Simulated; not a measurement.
# Eu2InPt2 (C2/c): melt, quench and glass, part 4 of 4

What does a liquid and a glass of the formula of Eu2InPt2 (C2/c) look like? Random packing, a short run at 2400 K, a quench and a relaxation.

DFT PBEsol, scalar-relativistic, plane waves, PAW. The steps go on from the part before.

## Step 15: The glass on a finer mesh

Input file input.yaml:

```yaml
crystal:
  lattice:
    - [7.1862535735, 0.0, 0.0]
    - [0.0, 7.1862535735, 0.0]
    - [0.0, 0.0, 7.1862535735]
  atoms:
    - { symbol: Eu, position: [0.4999263018, 0.5825250569, 0.4412847941], spin: 7.31 }
    - { symbol: Eu, position: [0.1359570132, 0.287401855, 0.8552873257], spin: 7.31 }
    - { symbol: Eu, position: [0.7252377895, 1.0093837052, 0.4562323597], spin: 7.35 }
    - { symbol: Eu, position: [0.4624021594, 0.9528401643, 0.0608164048], spin: 7.41 }
    - { symbol: Eu, position: [0.6588899876, 0.3343072436, 0.7997210768], spin: 7.35 }
    - { symbol: Eu, position: [0.0710627935, 0.7527564674, 0.7846361924], spin: 7.35 }
    - { symbol: In, position: [0.0468542685, 0.3933873656, 0.4168280559] }
    - { symbol: In, position: [0.1730777459, 0.9287758494, 0.4219004739] }
    - { symbol: In, position: [0.8147469402, 0.6404095967, 0.1275929839] }
    - { symbol: Pt, position: [0.3704326692, 0.2206011686, 0.5349975888] }
    - { symbol: Pt, position: [0.7768622485, 0.2628325513, 0.1753335836] }
    - { symbol: Pt, position: [0.4279575656, 0.3667264852, 0.1227546129] }
    - { symbol: Pt, position: [0.6686740703, 0.7546905372, 0.7727811088] }
    - { symbol: Pt, position: [0.1925974692, 0.6377257867, 0.1515263456] }
    - { symbol: Pt, position: [0.0180718635, 0.9902322982, 0.0988485639] }
basis:
  ecutwfc: 420
kpoints:
  mp_grid: { grid: [2, 2, 2] }
hamiltonian:
  xc: pbesol
scf:
  occupations: { method: gaussian, width: 0.05 }
  lower_state_search: "off"
  n_extra_bands: 105
output:
  forces: true
  stress: true
  eigenvalues: true
  populations: true
  dos: { projected: true, de: 0.05 }
  bader: true
magnetization:
  spin_polarized: true
checkpoint:
  read: start.run
  write: ck
  compress: false
  write_wavefunctions: false
  write_every: 100000
```

start.run is the folder with the converged state of an earlier run on this cell.

Started as:

```bash
> dft run input.yaml --threads 8 --pin off --max-ram 14336MiB --backend cpu --events-out ev --progress --plain --runs-dir out
```

Standard output:

```text
Warning: checkpoint.read: spin seed differs: saved 51dc729b3e6d…, current 782ce31bb1c7…; the loaded state replaces the seed-built initial guess (but the starting_ns of a DFT+U solve that opens without the state's occupation matrices), so the run may converge into the producing seed's basin, or, where the symmetry group that follows from this deck's starting moments and starting_ns does not hold the saved magnetisation, lose that magnetisation at its first build. Where atoms have moved since the state was saved, this difference can also decide whether moments are moved with them. A self-consistent run of this deck without the state starts from its starting moments and, under a DFT+U term, its starting_ns
Warning: RAYON_NUM_THREADS=8 ignored (pool sized by the plan → 8); use --threads N
Eu: projections on atomic orbitals take those of the free atom [Kr 4d10] 4f7 5s2 5p6 5d0 6s2, of charge +0.00 (hamiltonian.pseudopotentials.projection_atoms); the dataset's partial waves leave at most 1.0e-3 of an orbital's norm unspanned inside its sphere
scf.n_extra_bands = 105 over 125 filled bands (N_el = 249.0): the run solves 230 bands
Engine: dft, aarch64-unknown-linux-gnu
Pseudopotentials: kind: paw
Pseudopotential: Eu, paw, valence charge 17, recommended cutoff 420 eV (normal), Eu.paw
Pseudopotential: In, paw, valence charge 13, recommended cutoff 420 eV (normal), In.paw
Pseudopotential: Pt, paw, valence charge 18, recommended cutoff 420 eV (normal), Pt.paw
Functional definition: PBEsol
  exchange = pbesol_x
  correlation = pbesol_c
Crystal: 15 atoms, lattice volume = 371.114 Å³
Basis set: ecut = 420 eV, 7153 PW (Γ), exchange–correlation on 100×100×100 points (8 copies of the dense FFT grid, shifted against one another)
Bands: 230, of which v1, the nominal top of the filled ones, is band 125 counted from 1 (124 counted from 0)
Symmetry: 1 space group operations
Space group: P1 (ITA 1), of the structure as read, at distance tolerance 7.2e-5 Å
Magnetic group: BNS 1.1 (UNI 1), of the structure as read, at distance tolerance 7.2e-5 Å
k-points: 8
Non-local potential: Eu, projectors of the file, l = 0: 3, l = 1: 2, l = 2: 2, l = 3: 3
Non-local potential: In, projectors of the file, l = 0: 2, l = 1: 2, l = 2: 2, l = 3: 2
Non-local potential: Pt, projectors of the file, l = 0: 3, l = 1: 2, l = 2: 2, l = 3: 1
PAW form: soft (Blöchl's): semilocal exchange-correlation on the pseudo side does not see the compensation charge
PAW frozen core: Eu, regenerated for the run's functional, and the local potential with it (the file was generated under x = pbe(κ = 0.804, μ = 0.2195149727645171), c = pbe(β = 0.06672455060314922))
PAW frozen core: In, regenerated for the run's functional, and the local potential with it (the file was generated under x = pbe(κ = 0.804, μ = 0.2195149727645171), c = pbe(β = 0.06672455060314922))
PAW frozen core: Pt, regenerated for the run's functional, and the local potential with it (the file was generated under x = pbe(κ = 0.804, μ = 0.2195149727645171), c = pbe(β = 0.06672455060314922))
PAW one-centre angular grid: Eu, 590 points (default); XC on 64 Gauss nodes
PAW one-centre angular grid: In, 590 points (default); XC on 64 Gauss nodes
PAW one-centre angular grid: Pt, 590 points (default); XC on 64 Gauss nodes
Initial density: read from a saved state, or passed on in memory by an earlier SCF of this step, an earlier step, the calling program or the single point that the run made first
Stability of the state it starts from, as read at its close in the collinear treatment: not read negative (Ritz values of 1 − χ₀K, real part plus size of imaginary part, from 0.91 to 1.0, by its mixing steps under no symmetry); its run was given moments
Starting moments: Σ|m| = 44.08 μB on 6 of 15 sites; this step starts from the density that it was given
Initial wavefunctions: pseudopotential atomic-orbital guess
Functional: x = pbesol(κ = 0.804, μ = 0.12345679012345678), c = pbesol(β = 0.046)
iter 1 solved again at ethr=5.15e-4 eV; its pass at ethr=3.10e-3 eV (dr2=1.28e0 eV) is discarded
SCF iter   1: F=—  HF=-142873.645870 eV  |F-HF|=—  |Δ(HF+E_count)|=         —  Δρ=9.21e-3 (↑9.21e-3 ↓5.62e-3)  dr2=1.29e0  dr2_m=6.29e-2  M=42.337 μB ∫|m|=42.988 μB  β_m=0.30  ethr=5.15e-4  ⟨swp⟩=6.9  Hψ=19897  notcnv=0
preconditioner: auto → Kerker (q_TF=auto, 2.553 Å⁻¹)  [metal: Δε(μ)=0.027 eV  Ē_g=14.649 eV  σ=0.050 eV  W_gap=0.30  n_scr=92 (ndim 8)  ℏωp=26.5 eV  f_vac=0.003  D(μ)=11.84/eV (n_scr^D=80)]
spin=Collinear: Kerker preconditioning applied to the charge; magnetization (m = ρ↑ − ρ↓) channel mixes plain (no charge-response kernel on spin).
SCF iter   2: F=—  HF=-142873.613113 eV  |F-HF|=—  |Δ(HF+E_count)|=   3.28e-2  Δρ=1.87e-2 (↑1.87e-2 ↓4.12e-3)  dr2=1.62e0  dr2_m=2.98e-1  M=42.385 μB ∫|m|=43.034 μB  β_m=0.19  ethr=5.15e-4  ⟨swp⟩=2.6  Hψ=5327  notcnv=0  defer=1
SCF iter   3: F=—  HF=-142873.572999 eV  |F-HF|=—  |Δ(HF+E_count)|=   4.01e-2  Δρ=7.31e-3 (↑7.31e-3 ↓3.86e-3)  dr2=8.21e-1  dr2_m=3.95e-2  M=42.413 μB ∫|m|=43.075 μB  β_m=0.19  ethr=5.15e-4  ⟨swp⟩=2.0  Hψ=5186  notcnv=0  defer=150
SCF iter   4: F=—  HF=-142873.550467 eV  |F-HF|=—  |Δ(HF+E_count)|=   2.25e-2  Δρ=1.17e-2 (↑1.17e-2 ↓3.04e-3)  dr2=9.19e-1  dr2_m=1.16e-1  M=42.244 μB ∫|m|=42.888 μB  β_m=0.07  ethr=3.30e-4  ⟨swp⟩=2.3  Hψ=4908  notcnv=0  defer=342
SCF iter   5: F=—  HF=-142873.519859 eV  |F-HF|=—  |Δ(HF+E_count)|=   3.06e-2  Δρ=3.16e-3 (↑3.16e-3 ↓2.55e-3)  dr2=3.12e-1  dr2_m=6.75e-3  M=42.321 μB ∫|m|=42.978 μB  β_m=0.10  ethr=3.30e-4  ⟨swp⟩=2.5  Hψ=3931  notcnv=0  defer=342
SCF iter   6: F=—  HF=-142873.497371 eV  |F-HF|=—  |Δ(HF+E_count)|=   2.25e-2  Δρ=3.50e-3 (↑3.50e-3 ↓1.60e-3)  dr2=1.23e-1  dr2_m=1.00e-2  M=42.205 μB ∫|m|=42.863 μB  β_m=0.31  ethr=1.25e-4  ⟨swp⟩=2.0  Hψ=4060  notcnv=0  defer=488
SCF iter   7: F=—  HF=-142873.497287 eV  |F-HF|=—  |Δ(HF+E_count)|=   8.40e-5  Δρ=9.57e-3 (↑9.57e-3 ↓8.12e-4)  dr2=4.34e-1  dr2_m=7.79e-2  M=42.236 μB ∫|m|=42.889 μB  β_m=0.15  ethr=4.92e-5  ⟨swp⟩=2.1  Hψ=4323  notcnv=0  defer=1049  recentre
SCF iter   8: F=—  HF=-142873.486159 eV  |F-HF|=—  |Δ(HF+E_count)|=   1.11e-2  Δρ=4.04e-3 (↑4.04e-3 ↓7.47e-4)  dr2=1.10e-1  dr2_m=1.38e-2  M=42.219 μB ∫|m|=42.875 μB  β_m=0.22  ethr=4.92e-5  ⟨swp⟩=4.3  Hψ=4618  notcnv=0  defer=1001
SCF iter   9: F=—  HF=-142873.479763 eV  |F-HF|=—  |Δ(HF+E_count)|=   6.40e-3  Δρ=1.46e-3 (↑1.46e-3 ↓5.62e-4)  dr2=1.77e-2  dr2_m=1.73e-3  M=42.133 μB ∫|m|=42.794 μB  β_m=0.31  ethr=4.43e-5  ⟨swp⟩=2.7  Hψ=3568  notcnv=0  defer=1064
[... 13 lines left out ...]
SCF iter  23: F=—  HF=-142873.477283 eV  |F-HF|=—  |Δ(HF+E_count)|=   4.16e-7  Δρ=2.43e-5 (↑2.43e-5 ↓1.11e-5)  dr2=6.34e-6  dr2_m=4.77e-7  M=42.080 μB ∫|m|=42.739 μB  β_m=0.15  ethr=4.33e-9  ⟨swp⟩=1.7  Hψ=2531  notcnv=0  defer=1247
SCF iter  24: F=—  HF=-142873.477282 eV  |F-HF|=—  |Δ(HF+E_count)|=   2.02e-7  Δρ=1.18e-5 (↑1.18e-5 ↓6.95e-6)  dr2=1.47e-6  dr2_m=1.22e-7  M=42.081 μB ∫|m|=42.739 μB  β_m=0.25  ethr=2.55e-9  ⟨swp⟩=1.9  Hψ=2803  notcnv=0  defer=1247
SCF iter  25: F=—  HF=-142873.477282 eV  |F-HF|=—  |Δ(HF+E_count)|=   3.21e-8  Δρ=1.51e-5 (↑1.51e-5 ↓5.57e-6)  dr2=1.66e-6  dr2_m=1.83e-7  M=42.081 μB ∫|m|=42.740 μB  β_m=0.23  ethr=5.90e-10  ⟨swp⟩=1.6  Hψ=2527  notcnv=0  defer=1247
SCF iter  26: F=—  HF=-142873.477283 eV  |F-HF|=—  |Δ(HF+E_count)|=   3.02e-8  Δρ=1.43e-5 (↑1.43e-5 ↓3.99e-6)  dr2=1.07e-6  dr2_m=1.70e-7  M=42.081 μB ∫|m|=42.740 μB  β_m=0.19  ethr=5.90e-10  ⟨swp⟩=1.6  Hψ=2579  notcnv=0  defer=1247
SCF iter  27: F=—  HF=-142873.477283 eV  |F-HF|=—  |Δ(HF+E_count)|=   1.85e-8  Δρ=1.05e-5 (↑1.05e-5 ↓3.00e-6)  dr2=6.36e-7  dr2_m=9.87e-8  M=42.082 μB ∫|m|=42.740 μB  β_m=0.15  ethr=4.29e-10  ⟨swp⟩=1.3  Hψ=2484  notcnv=0  defer=1247
SCF iter  28: F=—  HF=-142873.477283 eV  |F-HF|=—  |Δ(HF+E_count)|=   1.36e-8  Δρ=6.03e-6 (↑6.03e-6 ↓2.42e-6)  dr2=2.88e-7  dr2_m=3.05e-8  M=42.081 μB ∫|m|=42.740 μB  β_m=0.13  ethr=2.55e-10  ⟨swp⟩=1.1  Hψ=2454  notcnv=0  defer=1247
SCF iter  29: F=—  HF=-142873.477283 eV  |F-HF|=—  |Δ(HF+E_count)|=   4.89e-9  Δρ=2.81e-6 (↑2.81e-6 ↓2.07e-6)  dr2=1.28e-7  dr2_m=5.95e-9  M=42.082 μB ∫|m|=42.740 μB  β_m=0.40  ethr=1.16e-10  ⟨swp⟩=1.1  Hψ=2431  notcnv=0  defer=1247
SCF iter  30: F=—  HF=-142873.477283 eV  |F-HF|=—  |Δ(HF+E_count)|=   2.33e-8  Δρ=1.22e-5 (↑1.22e-5 ↓8.11e-7)  dr2=6.45e-7  dr2_m=1.30e-7  M=42.082 μB ∫|m|=42.740 μB  β_m=0.25  ethr=4.02e-11  ⟨swp⟩=12.1  Hψ=20679  notcnv=0  recentre
SCF iter  31: F=—  HF=-142873.477283 eV  |F-HF|=—  |Δ(HF+E_count)|=   1.52e-8  Δρ=6.18e-6 (↑6.18e-6 ↓1.07e-6)  dr2=2.24e-7  dr2_m=3.13e-8  M=42.082 μB ∫|m|=42.740 μB  β_m=0.18  ethr=5.14e-11  ⟨swp⟩=1.6  Hψ=2904  notcnv=0
SCF iter  32: F=-142873.477282 eV  HF=-142873.477283 eV  |F-HF|=6.78e-8  |Δ(HF+E_count)|=   4.25e-9  Δρ=3.71e-6 (↑3.71e-6 ↓8.73e-7)  dr2=7.68e-8  dr2_m=1.13e-8  M=42.082 μB ∫|m|=42.740 μB  ethr=4.02e-11  ⟨swp⟩=2.0  Hψ=7548  notcnv=0
SCF 1 converged in 32 iterations: F = -142873.477282 eV  dr2 = 7.68e-8
SCF converged after 32 iterations
Magnetization: 42.0816 μB (145.5408 up, 103.4592 down)
Absolute magnetization: 42.7411 μB (∫|ρ↑−ρ↓|, with the PAW one-centre terms)
Spin contamination: 0.2187 ħ² per cell (⟨S²⟩ above its minimum at these occupations)
Per-site moments (μB) at R_I (Å): [(6.619807824416363, 1.1602993399534576), (6.655219662157459, 1.1913829505461355), (6.6398347404818665, 1.1319141281248), (6.67950613069421, 1.2032976908287465), (6.661098035533968, 1.1810220082847098), (6.66516459413495, 1.178044958642189), (0.003435672331260832, 1.1414009776825056), (0.016064977828136894, 1.0776724560731148), (0.011692365390969997, 1.1223463557586904), (-0.05073646461496944, 1.0968097232814553), (-0.034607434143211394, 1.0903454472677199), (-0.04952212951129777, 1.0674172167837006), (-0.05987573474196535, 1.1868017888870217), (-0.023056043828789015, 1.0674172167837006), (-0.043661562537057094, 1.0776724560731148)]
Free energy (F): -142873.477282 eV
Harris-Foulkes:  -142873.477283 eV  (|F-HF|=6.78e-8)
Internal energy: -142873.459450 eV  (E = F + TS)
E sigma→0 (E₀):  -142873.468366 eV
Entropy (-TS):   -0.017833 eV (-1.189 meV/atom)
Fermi energy:    13.772688 eV
--- Per-component energies (eV) ---
  E_band       = -1476.489920
  E_kinetic    = 6717.848095
  E_local      = -28494.870405  (includes V_loc(G=0)·N_el)
  E_nonlocal   = 5126.807230
  E_hartree    = 11248.241781
  E_xc         = -3278.874104
  E_vxc        = -3354.794114  (∫ρ·V_xc dr)
  E_paw        = -105848.500043  (= ΣΔE_a)
  E_vpaw       = -3967.966638  (= ΣTr[D̂ρ^β])
  E_aug_tail   = 0.001193  (compensation charges beyond the density's cutoff)
  E_ewald      = -28350.063779
  E_core_change = 5.950581  (= ΣΔE_core)
  E_smearing   = -0.017833  (= −TS)
  E_closure    = 0.000000  (closes the sum)
  Σ components = -142873.477282   (vs F -142873.477282, Δ=0.00e0)
--- Forces (eV/Å), atoms counted from 1 ---
  atom   1  Eu    -0.09000129    -0.00528629     0.13088537
  atom   2  Eu     0.11031973    -0.13857540     0.73881312
  atom   3  Eu     0.03045174    -0.12411749     0.34786454
  atom   4  Eu    -0.04685713     0.07701947    -0.28629214
  atom   5  Eu    -0.07305624     0.32162971     0.07398736
  atom   6  Eu    -0.10906449    -0.07529048     0.02576549
  atom   7  In    -0.05233359    -0.02276787    -0.24354094
  atom   8  In     0.51274691     0.06623382    -0.36989138
  atom   9  In    -0.34520703     0.46600645    -0.10479596
  atom  10  Pt     0.34209917    -0.13627261     0.01681119
  atom  11  Pt     0.43503033    -0.02705024    -0.37066384
  atom  12  Pt    -0.12568375    -0.35094071     0.11035427
  atom  13  Pt     0.09369971    -0.17940463     0.05326535
  atom  14  Pt    -0.06433014     0.29250556    -0.02000852
  atom  15  Pt    -0.61781399    -0.16367470    -0.10257811
  max |Σ_I F_I| component: 2.42e-5 eV/Å
--- Stress (GPa, compression-positive) ---
       -0.092141       0.282205       0.744182
        0.282205       0.129310      -1.782359
        0.744181      -1.782359       1.929162
  P = ⅓ Tr σ = 0.6554 GPa (6.554 kbar)
--- Band table (eV; the first three rows and the last of 16) ---
  k-point 0 ↑: bands = ["-84.4228", "-84.4131", "-84.2745", "-84.2014", "-84.1860", "-83.9976", "-38.7838", "-38.7092", "-38.6319", "-38.6092", "-38.5793", "-38.5744", "-38.5241", "-38.4830", "-38.4729", "-38.4506", "-38.4157", "-38.3832", "-38.3583", "-38.3141", "-38.2458", "-38.2224", "-38.1897", "-38.1568", "-27.4207", "-27.4040", "-27.3693", "-27.3562", "-27.3247", "-27.3081", "-6.5769", "-6.4968", "-6.4578", "-6.3822", "-6.3428", "-6.3074", "-6.2833", "-6.2271", "-6.1619", "-6.1312", "-6.1168", "-6.0485", "-6.0349", "-6.0138", "-5.9744", "-5.9250", "-5.9146", "-5.8654", "-0.6764", "-0.6444", "-0.6428", "-0.6237", "-0.5998", "-0.5826", "-0.5560", "-0.5456", "-0.5245", "-0.5152", "-0.5095", "-0.4986", "-0.4772", "-0.4477", "-0.4063", "5.6830", "7.4937", "8.0376", "8.5726", "8.9376", "9.2589", "9.4750", "9.5226", "9.7647", "9.9240", "9.9617", "10.1225", "10.1691", "10.2221", "10.3482", "10.4011", "10.4669", "10.4952", "10.6297", "10.7074", "10.7877", "10.8480", "10.8615", "10.9743", "10.9951", "11.0562", "11.0790", "11.2066", "11.2376", "11.3814", "11.4305", "11.5710", "11.7691", "11.8641", "11.9768", "12.0953", "12.2999", "12.3679", "12.6363", "12.7268", "13.0327", "13.2148", "13.2583", "13.3010", "13.3253", "13.3312", "13.3663", "13.3716", "13.3754", "13.3875", "13.4004", "13.4064", "13.4113", "13.4152", "13.4205", "13.4295", "13.4395", "13.4488", "13.4535", "13.4689", "13.4746", "13.4749", "13.4928", "13.5000", "13.5010", "13.5093", "13.5159", "13.5195", "13.5306", "13.5337", "13.5390", "13.5460", "13.5480", "13.5633", "13.5659", "13.5725", "13.5757", "13.5856", "13.5955", "13.6109", "13.6340", "13.6768", "13.7292", "13.9346", "13.9519", "14.1797", "14.2948", "14.3711", "14.8485", "15.0175", "15.4111", "15.5477", "15.6497", "15.7877", "15.8170", "16.0694", "16.1073", "16.3305", "16.5720", "16.7666", "16.9678", "17.2223", "17.4650", "17.4741", "17.7385", "17.8617", "17.9840", "18.0395", "18.2243", "18.3531", "18.4125", "18.5843", "18.7502", "19.0574", "19.1772", "19.4817", "19.5982", "19.9019", "20.1367", "20.2116", "20.4504", "20.5280", "20.7298", "20.8958", "21.2455", "21.5230", "21.8719", "21.9848", "22.4757", "22.7819", "22.8917", "22.9848", "23.2780", "23.5948", "23.6800", "24.0436", "24.0758", "24.3152", "24.4863", "24.7277", "24.8189", "25.0935", "25.1988", "25.4651", "25.4958", "25.7084", "26.0036", "26.2018", "26.2761", "26.4077", "26.5559", "26.7276", "26.9900", "27.0488", "27.1624", "27.4007", "27.6337", "27.7631", "27.9483", "28.2477", "28.4676", "28.5572", "28.7235", "29.0703", "29.1096", "29.2857", "29.4232"]
[... 3 lines left out ...]
--- Löwdin populations: 15 sites ---
  site symbol       q [e]    m [muB]
     0     Eu     17.1372     6.9895
     1     Eu     17.0838     7.0122
     2     Eu     17.0890     7.0928
     3     Eu     16.9934     7.0092
     4     Eu     17.1087     7.0405
     5     Eu     17.0629     7.0337
     6     In     13.0757     0.0386
     7     In     13.1460     0.0642
     8     In     13.0869     0.0585
     9     Pt     17.7843    -0.0623
    10     Pt     17.7608    -0.0414
    11     Pt     17.7731    -0.0629
    12     Pt     17.8879    -0.0867
    13     Pt     17.7496    -0.0206
    14     Pt     17.7552    -0.0524
  spilling = 0.002030 (of n_electrons = 249.000000)
--- Bader charges: 15 sites ---
  site symbol  charge [e]  shift [e]    m [muB]
     0     Eu      1.1167     0.0000     6.8397
     1     Eu      1.1044     0.0000     6.8745
     2     Eu      1.0528     0.0001     6.9352
     3     Eu      1.1774     0.0000     6.8748
     4     Eu      1.0718     0.0000     6.8996
     5     Eu      1.0697     0.0000     6.8850
     6     In      0.1369     0.0006     0.0908
     7     In     -0.0097     0.0013     0.1396
     8     In      0.1664     0.0007     0.1144
     9     Pt     -1.3766     0.0008     0.0997
    10     Pt     -1.0451     0.0007     0.0599
    11     Pt     -0.8916     0.0000     0.0386
    12     Pt     -1.4632     0.0000     0.1167
    13     Pt     -1.0659     0.0006     0.0709
    14     Pt     -1.0441     0.0007     0.0421
  estimated error of the sums over rays = 7.0e-4 e
```

Run time: 48 s. Hardware: 8 threads of Arm Neoverse V2, shared host; peak memory 3 GiB.

Read off: volume 24.741 Å³/atom, pressure 0.66 GPa, metallic, spin moments in the atoms' spheres Eu 6.62, 6.66, 6.64, 6.68, 6.67; Pt -0.05, -0.06 μB.

States per cell in windows of 1 eV (zero at the Fermi level), total and by projection:

```csv
from,to,up,down,Eu 4f,Pt 5d,Eu 5d,In 5p
-7,-6,1.01,1.00,0.00,0.26,0.25,0.18
-6,-5,1.99,2.00,0.01,1.53,0.44,0.29
-5,-4,4.87,3.91,0.05,5.70,0.81,0.74
-4,-3,10.92,10.65,0.20,15.82,2.21,1.35
-3,-2,12.65,13.04,0.46,20.84,2.02,0.54
-2,-1,6.01,5.75,0.48,7.11,1.67,0.70
-1,0,43.51,3.10,39.02,2.23,2.60,1.31
0,1,6.58,3.93,1.75,1.29,4.32,1.65
1,2,5.43,4.61,0.31,1.03,5.83,1.31
2,3,5.66,6.09,0.60,0.95,7.19,1.07
3,4,5.54,9.16,4.12,0.74,6.89,0.80
4,5,6.72,40.06,35.03,0.81,7.32,0.87
5,6,4.92,7.68,1.31,0.46,6.59,1.05
```

The projection uses the shells of the potentials' files: it has no valence p orbitals on Pt, so such weight is missing from the shares.

## Step 16: Summary of results

This closing draws on all 4 parts.

```
                                quantity                                     value
                          liquid: length                         160 steps of 3 fs
liquid: temperature, first and last step                           2240 and 2694 K
        liquid: temperature, second half          mean 2390 K, from 1574 to 3613 K
   liquid: potential energy, second half  +222 meV/atom from this run's first step
                          quench: length                         133 steps of 3 fs
quench: temperature, first and last step                            2240 and 402 K
        quench: temperature, second half            mean 928 K, from 402 to 1619 K
   quench: potential energy, second half  -151 meV/atom from this run's first step
                      glass over crystal                             +393 meV/atom
            volume of glass over crystal                                     1.084
      gap on the mesh, glass and crystal                none (metal), none (metal)
```

**Reading.** Liquid: Against a set 2400 K the second half averages 2390 K with a spread of 485 K (in equilibrium 15 atoms would scatter by about 506 K, over a far longer run). Over the second half Eu atoms stand 0.5 Å (root mean square) from where they began, and the farthest move is 0.8 Å. No element travels much more than 1 Å, so the liquid hasn't yet diffused. Quench: The set-point goes from 2400 to 300 K in 399 fs, and the last tenth of the run averages 519 K. Such a rate, of order 10^16 K/s, is far beyond any furnace or quench, and the atoms lag the set-point. Over the second half Eu atoms stand 0.5 Å (root mean square) from where they began, and the farthest move is 0.6 Å. The glass lies 393 meV/atom above the crystal at +8.4 % in volume. It was relaxed at the zone centre and read on a 2×2×2 mesh, where it is no exact minimum (largest force component 0.74 eV/Å), and it is one small sample. The runs last under a picosecond at the zone centre alone, so the structures keep a memory of the random packing. No Hubbard term acts on the 4f shell of Eu, so its valence, moment and levels hold for this functional alone. The electronic state reached may lie above the lowest one, which would shift these energies. Spin–orbit coupling is left out.
